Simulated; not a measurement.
# SiGe2S: one candidate of a structure search

The task: take a trial cell of SiGe2S to zero force and stress.

Computed with an electronic-structure code (DFT PBE, scalar-relativistic, plane waves, PAW, unless a step's input says otherwise).

### 1 The starting structure

It takes space group P4/mmm (No. 123, tetragonal). Conventional cell: a = 3.013 Å, b = 3.013 Å, c = 8.346 Å, α = 90.00°, β = 90.00°, γ = 90.00°. Si (site symmetry 4/mmm) is surrounded by 8 Ge at 2.95 Å and 4 Si at 3.01 Å. Around Ge (site symmetry 4mm) lie 4 Si at 2.95 Å and 4 Ge at 3.01 Å and 4 S at 3.02 Å. S (site symmetry 4/mmm) is surrounded by 4 S at 3.01 Å and 8 Ge at 3.02 Å.

Structure file:

```xyz
4
Lattice="3.0126 0.0000 0.0000 0.0000 3.0126 0.0000 0.0000 0.0000 8.3457" Properties=species:S:1:pos:R:3 pbc="T T T"
Si    0.0000    0.0000    4.1729
Ge    1.5063    1.5063    6.2099
Ge    1.5063    1.5063    2.1358
S     0.0000    0.0000    0.0000
```

Recipe of the guess: species swapped into a database cell of Fe2PtRh (P4/mmm, No. 123), with Ge on the Fe sites, Si on the Rh sites and S on the Pt sites. Its size is a rough estimate.

### 2 A first look at the guess

The input, input.yaml:

```yaml
crystal:
  lattice:
    - [3.01256306, 0.0, 0.0]
    - [0.0, 3.01256306, 0.0]
    - [0.0, 0.0, 8.34572658]
  atoms:
    - { symbol: Si, position: [0.0, 0.0, 0.5] }
    - { symbol: Ge, position: [0.5, 0.5, 0.74408102] }
    - { symbol: Ge, position: [0.5, 0.5, 0.25591898] }
    - { symbol: S, position: [0.0, 0.0, 0.0] }
basis:
  ecutwfc: 420
kpoints:
  mp_grid: { grid: [6, 6, 2] }
hamiltonian:
  xc: pbe
scf:
  occupations: { method: gaussian, width: 0.1 }
  lower_state_search: "off"
output:
  forces: true
  stress: true
  eigenvalues: true
```

Started as:

```sh
$ dft run input.yaml --threads 1 --pin off --max-ram 2560MiB --backend cpu --events-out ev --progress --plain --runs-dir out
```

What it wrote, cut to the lines that bear on the results:

```text
Warning: RAYON_NUM_THREADS=1 ignored (pool sized by the plan → 1); use --threads N
[...]
Pseudopotentials: kind: paw
Pseudopotential: Si, paw, valence charge 4, recommended cutoff 420 eV (normal), Si.paw
Pseudopotential: Ge, paw, valence charge 14, recommended cutoff 420 eV (normal), Ge.paw
Pseudopotential: S, paw, valence charge 6, recommended cutoff 420 eV (normal), S.paw
Functional definition: PBE
[...]
Crystal: 4 atoms, lattice volume = 75.742 Å³
Basis set: ecut = 420 eV, 1451 PW (Γ), exchange–correlation on 48×48×120 points (8 copies of the dense FFT grid, shifted against one another)
Bands: 23, of which v1, the nominal top of the filled ones, is band 19 counted from 1 (18 counted from 0)
Symmetry: 16 space group operations
[...]
SCF converged after 7 iterations
Free energy (F): -10125.759711 eV
[...]
E sigma→0 (E₀):  -10125.749871 eV
Entropy (-TS):   -0.019680 eV (-4.920 meV/atom)
Fermi energy:    9.089307 eV
[...]
--- Forces (eV/Å), atoms counted from 1 ---
  atom   1  Si    -0.00000000    -0.00000000     0.00000000
  atom   2  Ge     0.00000000     0.00000000    -0.01444862
  atom   3  Ge     0.00000000     0.00000000     0.01444862
  atom   4  S     -0.00000000    -0.00000000     0.00000000
[...]
--- Stress (GPa, compression-positive) ---
       -1.352481       0.000000       0.000000
        0.000000      -1.352481       0.000000
        0.000000       0.000000      -7.281353
  P = ⅓ Tr σ = -3.3288 GPa (-33.288 kbar)
--- Band table (eV; the first three rows and the last of 20) ---
[... band rows left out ...]
[...]
```

Wall time 1.9 s (1 thread of Arm Neoverse V2, shared host); peak memory 0.34 GiB.

The probe gives pressure -3.3 GPa, largest force 0.01 eV/Å, gap on this mesh none (metal). The coarse relaxation is skipped.

[end of part 1 of 3]
